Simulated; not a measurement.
# AlGaN2: scans of the energy surface, part 2 of 2

Aim: for AlGaN2, get the zone-centre phonons and trace the energy along mode 4.

DFT r2SCAN, scalar-relativistic, plane waves, PAW. The steps go on from the part before.

### Step 6. x = 0.150 Å

input.yaml

```yaml
crystal:
  lattice:
    - [3.14336409, 0.0, 0.0]
    - [-1.571682045, 2.7222331553, 0.0]
    - [0.0, 0.0, 5.0930501086]
  atoms:
    - { symbol: Al, position: [0.0477195755, 0.0, 0.9993125557] }
    - { symbol: Ga, position: [0.64241832, 0.3333333333, 0.4973012059] }
    - { symbol: "N", position: [0.7111831607, 0.3333333333, 0.1122040996] }
    - { symbol: "N", position: [-0.0157366045, 0.0, 0.6275821488] }
basis:
  ecutwfc: 500
kpoints:
  mp_grid: { grid: [12, 12, 6] }
hamiltonian:
  xc: r2scan
scf:
  occupations: { method: gaussian, width: 0.05 }
output:
  forces: true
  stress: true
  eigenvalues: true
```

Started as:

```console
dft run input.yaml --threads 2 --pin off --max-ram 5120MiB --backend cpu --events-out ev --progress --plain --runs-dir out
```

Log, cut to the lines that bear on the results:

```text
[...]
SCF converged after 8 iterations
Free energy (F): -5104.751800 eV
[...]
E sigma→0 (E₀):  -5104.751800 eV
Fermi energy:    10.054137 eV
[...]
--- Forces (eV/Å), atoms counted from 1 ---
  atom   1  Al    -0.54473107    -0.04442462    -0.05757097
  atom   2  Ga     0.71791622     0.05492763    -0.09421388
  atom   3  N     -0.27111401     0.02014812     0.07108025
  atom   4  N      0.09794201    -0.03065667     0.08077355
[...]
--- Stress (GPa, compression-positive) ---
       -0.828053       0.025381      -0.861425
        0.025342       0.084443      -0.018821
       -0.861382      -0.018749      -0.237065
  P = ⅓ Tr σ = -0.3269 GPa (-3.269 kbar)
--- Band table (eV; the first three rows and the last of 436) ---
  k-point 0: bands = ["-8.1570", "-6.7741", "-5.2700", "-5.2690", "-4.9866", "-4.9732", "-4.3517", "1.6355", "7.1657", "7.1823", "8.1651", "8.2486", "8.4428", "11.6655", "14.5616", "18.6617", "19.2654"]
[...]
```

Run time: 25 s. Hardware: 2 threads of Arm Neoverse V2, shared host; peak memory 0.77 GiB.

### Step 7. Point x = -0.100 Å

input.yaml

```yaml
crystal:
  lattice:
    - [3.14336409, 0.0, 0.0]
    - [-1.571682045, 2.7222331553, 0.0]
    - [0.0, 0.0, 5.0930501086]
  atoms:
    - { symbol: Al, position: [-0.0318130503, 0.0, 0.9993125557] }
    - { symbol: Ga, position: [0.6828322311, 0.3333333333, 0.4973012059] }
    - { symbol: "N", position: [0.636989004, 0.3333333333, 0.1122040996] }
    - { symbol: "N", position: [0.0104910697, 0.0, 0.6275821488] }
basis:
  ecutwfc: 500
kpoints:
  mp_grid: { grid: [12, 12, 6] }
hamiltonian:
  xc: r2scan
scf:
  occupations: { method: gaussian, width: 0.05 }
output:
  forces: true
  stress: true
  eigenvalues: true
```

Started as:

```console
dft run input.yaml --threads 2 --pin off --max-ram 5120MiB --backend cpu --events-out ev --progress --plain --runs-dir out
```

Log, cut to the lines that bear on the results:

```text
Warning: RAYON_NUM_THREADS=2 ignored (pool sized by the plan → 2); use --threads N
[...]
Pseudopotentials: kind: paw
Pseudopotential: Al, paw, valence charge 3, recommended cutoff 500 eV (meta_gga), Al.paw
Pseudopotential: Ga, paw, valence charge 13, recommended cutoff 500 eV (meta_gga), Ga.paw
Pseudopotential: N, paw, valence charge 5, recommended cutoff 500 eV (meta_gga), N.paw
Functional definition: r2SCAN
[...]
Crystal: 4 atoms, lattice volume = 43.581 Å³
Basis set: ecut = 500 eV, 1099 PW (Γ), exchange–correlation on 96×96×160 points (64 copies of the dense FFT grid, shifted against one another)
Bands: 17, of which v1, the nominal top of the filled ones, is band 13 counted from 1 (12 counted from 0)
Symmetry: 1 space group operations
Space group: P1 (ITA 1), of the structure as read, at distance tolerance 3.5e-5 Å
k-points: 436 of 864 (time reversal used)
[...]
SCF iter   8: F=-5104.801500 eV  HF=-5104.801500 eV  |F-HF|=5.17e-10  |Δ(HF+E_count)|=   2.20e-8  Δρ=3.77e-6  dr2=2.09e-9  dr2_τ=1.20e-10  ethr=3.85e-10  ⟨swp⟩=4.0  Hψ=23465  notcnv=0
[...]
SCF converged after 8 iterations
Free energy (F): -5104.801500 eV
[...]
E sigma→0 (E₀):  -5104.801500 eV
Fermi energy:    10.046087 eV
[...]
--- Forces (eV/Å), atoms counted from 1 ---
  atom   1  Al     0.36350641    -0.01992386    -0.02525870
  atom   2  Ga    -0.47785215     0.02449556    -0.04158260
  atom   3  N      0.17833585     0.00889786     0.03109918
  atom   4  N     -0.06398772    -0.01346833     0.03584557
[...]
--- Stress (GPa, compression-positive) ---
       -0.366849      -0.030404       0.580173
       -0.030373       0.036708      -0.008491
        0.580124      -0.008389      -0.112240
  P = ⅓ Tr σ = -0.1475 GPa (-1.475 kbar)
--- Band table (eV; the first three rows and the last of 436) ---
  k-point 0: bands = ["-8.1601", "-6.7871", "-5.2620", "-5.2615", "-4.9738", "-4.9647", "-4.3385", "1.6211", "7.1546", "7.1657", "8.1934", "8.2429", "8.4013", "11.6909", "14.5664", "18.7733", "19.3706"]
[...]
```

Wall time 25 s (2 threads of Arm Neoverse V2, shared host); peak memory 0.77 GiB.

### Step 8. Point x = 0.050 Å

input.yaml

```yaml
crystal:
  lattice:
    - [3.14336409, 0.0, 0.0]
    - [-1.571682045, 2.7222331553, 0.0]
    - [0.0, 0.0, 5.0930501086]
  atoms:
    - { symbol: Al, position: [0.0159065252, 0.0, 0.9993125557] }
    - { symbol: Ga, position: [0.6585838844, 0.3333333333, 0.4973012059] }
    - { symbol: "N", position: [0.681505498, 0.3333333333, 0.1122040996] }
    - { symbol: "N", position: [-0.0052455348, 0.0, 0.6275821488] }
basis:
  ecutwfc: 500
kpoints:
  mp_grid: { grid: [12, 12, 6] }
hamiltonian:
  xc: r2scan
scf:
  occupations: { method: gaussian, width: 0.05 }
output:
  forces: true
  stress: true
  eigenvalues: true
```

Started as:

```console
dft run input.yaml --threads 2 --pin off --max-ram 5120MiB --backend cpu --events-out ev --progress --plain --runs-dir out
```

Log, cut to the lines that bear on the results:

```text
[...]
SCF converged after 8 iterations
Free energy (F): -5104.831232 eV
[...]
E sigma→0 (E₀):  -5104.831232 eV
Fermi energy:    10.032775 eV
[...]
--- Forces (eV/Å), atoms counted from 1 ---
  atom   1  Al    -0.18182154    -0.00501617    -0.00491828
  atom   2  Ga     0.23864288     0.00613580    -0.00865989
  atom   3  N     -0.08837897     0.00221716     0.00584182
  atom   4  N      0.03156386    -0.00334323     0.00781329
[...]
--- Stress (GPa, compression-positive) ---
       -0.092637       0.019325      -0.291950
        0.019308       0.007928      -0.002185
       -0.291919      -0.002070      -0.021722
  P = ⅓ Tr σ = -0.0355 GPa (-0.355 kbar)
--- Band table (eV; the first three rows and the last of 436) ---
  k-point 0: bands = ["-8.1620", "-6.7950", "-5.2571", "-5.2570", "-4.9651", "-4.9604", "-4.3305", "1.6124", "7.1489", "7.1545", "8.1920", "8.2749", "8.3592", "11.7063", "14.5696", "18.8486", "19.4976"]
[...]
```

Wall time 25 s (2 threads of Arm Neoverse V2, shared host); peak memory 0.77 GiB.

### Step 9. Point x = 0.175 Å

input.yaml

```yaml
crystal:
  lattice:
    - [3.14336409, 0.0, 0.0]
    - [-1.571682045, 2.7222331553, 0.0]
    - [0.0, 0.0, 5.0930501086]
  atoms:
    - { symbol: Al, position: [0.0556728381, 0.0, 0.9993125557] }
    - { symbol: Ga, position: [0.6383769289, 0.3333333333, 0.4973012059] }
    - { symbol: "N", position: [0.7186025764, 0.3333333333, 0.1122040996] }
    - { symbol: "N", position: [-0.0183593719, 0.0, 0.6275821488] }
basis:
  ecutwfc: 500
kpoints:
  mp_grid: { grid: [12, 12, 6] }
hamiltonian:
  xc: r2scan
scf:
  occupations: { method: gaussian, width: 0.05 }
output:
  forces: true
  stress: true
  eigenvalues: true
```

Started as:

```console
dft run input.yaml --threads 2 --pin off --max-ram 5120MiB --backend cpu --events-out ev --progress --plain --runs-dir out
```

Log, cut to the lines that bear on the results:

```text
Warning: RAYON_NUM_THREADS=2 ignored (pool sized by the plan → 2); use --threads N
[...]
Pseudopotentials: kind: paw
Pseudopotential: Al, paw, valence charge 3, recommended cutoff 500 eV (meta_gga), Al.paw
Pseudopotential: Ga, paw, valence charge 13, recommended cutoff 500 eV (meta_gga), Ga.paw
Pseudopotential: N, paw, valence charge 5, recommended cutoff 500 eV (meta_gga), N.paw
Functional definition: r2SCAN
[...]
Crystal: 4 atoms, lattice volume = 43.581 Å³
Basis set: ecut = 500 eV, 1099 PW (Γ), exchange–correlation on 96×96×160 points (64 copies of the dense FFT grid, shifted against one another)
Bands: 17, of which v1, the nominal top of the filled ones, is band 13 counted from 1 (12 counted from 0)
Symmetry: 1 space group operations
Space group: P1 (ITA 1), of the structure as read, at distance tolerance 3.5e-5 Å
k-points: 436 of 864 (time reversal used)
[...]
SCF iter   8: F=-5104.719412 eV  HF=-5104.719412 eV  |F-HF|=5.41e-10  |Δ(HF+E_count)|=   2.12e-8  Δρ=3.72e-6  dr2=2.03e-9  dr2_τ=1.17e-10  ethr=3.85e-10  ⟨swp⟩=4.0  Hψ=23710  notcnv=0
[...]
SCF converged after 8 iterations
Free energy (F): -5104.719412 eV
[...]
E sigma→0 (E₀):  -5104.719412 eV
Fermi energy:    10.056311 eV
[...]
--- Forces (eV/Å), atoms counted from 1 ---
  atom   1  Al    -0.63497907    -0.06012162    -0.07751567
  atom   2  Ga     0.83822117     0.07459364    -0.12697638
  atom   3  N     -0.31881854     0.02754328     0.09571442
  atom   4  N      0.11557242    -0.04202030     0.10882988
[...]
--- Stress (GPa, compression-positive) ---
       -1.130415       0.014550      -0.998664
        0.014510       0.115289      -0.025417
       -0.998637      -0.025359      -0.301401
  P = ⅓ Tr σ = -0.4388 GPa (-4.388 kbar)
--- Band table (eV; the first three rows and the last of 436) ---
  k-point 0: bands = ["-8.1550", "-6.7658", "-5.2752", "-5.2738", "-4.9944", "-4.9791", "-4.3601", "1.6448", "7.1732", "7.1925", "8.1437", "8.2616", "8.4636", "11.6491", "14.5587", "18.5974", "19.2182"]
[...]
```

Wall time 25 s (2 threads of Arm Neoverse V2, shared host); peak memory 0.77 GiB.

### Step 10. Point x = 0.125 Å

input.yaml

```yaml
crystal:
  lattice:
    - [3.14336409, 0.0, 0.0]
    - [-1.571682045, 2.7222331553, 0.0]
    - [0.0, 0.0, 5.0930501086]
  atoms:
    - { symbol: Al, position: [0.0397663129, 0.0, 0.9993125557] }
    - { symbol: Ga, position: [0.6464597111, 0.3333333333, 0.4973012059] }
    - { symbol: "N", position: [0.7037637451, 0.3333333333, 0.1122040996] }
    - { symbol: "N", position: [-0.0131138371, 0.0, 0.6275821488] }
basis:
  ecutwfc: 500
kpoints:
  mp_grid: { grid: [12, 12, 6] }
hamiltonian:
  xc: r2scan
scf:
  occupations: { method: gaussian, width: 0.05 }
output:
  forces: true
  stress: true
  eigenvalues: true
```

Started as:

```console
dft run input.yaml --threads 2 --pin off --max-ram 5120MiB --backend cpu --events-out ev --progress --plain --runs-dir out
```

Log, cut to the lines that bear on the results:

```text
[...]
SCF converged after 8 iterations
Free energy (F): -5104.779156 eV
[...]
E sigma→0 (E₀):  -5104.779156 eV
Fermi energy:    10.050750 eV
[...]
--- Forces (eV/Å), atoms counted from 1 ---
  atom   1  Al    -0.45420836    -0.03100205    -0.04004583
  atom   2  Ga     0.59777735     0.03821620    -0.06560729
  atom   3  N     -0.22431060     0.01394180     0.04940648
  atom   4  N      0.08075428    -0.02115608     0.05633378
[...]
--- Stress (GPa, compression-positive) ---
       -0.573753       0.030376      -0.721841
        0.030340       0.058234      -0.013167
       -0.721790      -0.013079      -0.172370
  P = ⅓ Tr σ = -0.2293 GPa (-2.293 kbar)
--- Band table (eV; the first three rows and the last of 436) ---
  k-point 0: bands = ["-8.1587", "-6.7812", "-5.2656", "-5.2649", "-4.9797", "-4.9684", "-4.3445", "1.6276", "7.1595", "7.1734", "8.1832", "8.2409", "8.4221", "11.6794", "14.5642", "18.7210", "19.3159"]
[...]
```

Run time: 25 s. Hardware: 2 threads of Arm Neoverse V2, shared host; peak memory 0.77 GiB.

### Step 11. All points together

All points in order; energies are free energies above the reference cell:

```
 x (Å)  ΔE (meV/cell)  force along the mode (eV/Å)  pressure (GPa)  gap on the mesh (eV)
-0.200          159.2                        1.599            -0.6                  3.15
-0.100           39.6                        0.794            -0.1                  3.29
 0.000            0.0                        0.000             0.0                  3.39
 0.050            9.9                       -0.396             0.0                  3.35
 0.125           62.0                       -0.994            -0.2                  3.26
 0.150           89.3                       -1.195            -0.3                  3.22
 0.175          121.7                       -1.396            -0.4                  3.19
```

Not run, since symmetry makes them alike: 0.200 repeats -0.200, -0.150 repeats 0.150, 0.100 repeats -0.100, -0.050 repeats 0.050. Energy, pressure and gap are the same there.

### Step 12. What came out

This closing draws on all 2 parts.

| quantity | value |
| --- | --- |
| modes | 12 from 0 to 720 cm⁻¹ |
| harmonic wavenumber of the mode (freezing in a mode) | 191 cm⁻¹ |
| the same from the force at an amplitude of 0.050 Å (freezing in a mode) | 192 cm⁻¹ |

**Reading.** Normal modes: no mode of this cell is imaginary beyond 10 cm⁻¹; other wave vectors were not probed. Freezing in a mode: the force at the smallest amplitude gives 192 cm⁻¹ against 191 cm⁻¹ from the phonon run, so the curve is close to a parabola there. No sampled point lies below the undisturbed cell. The gap on the mesh stays between 3.15 and 3.39 eV.
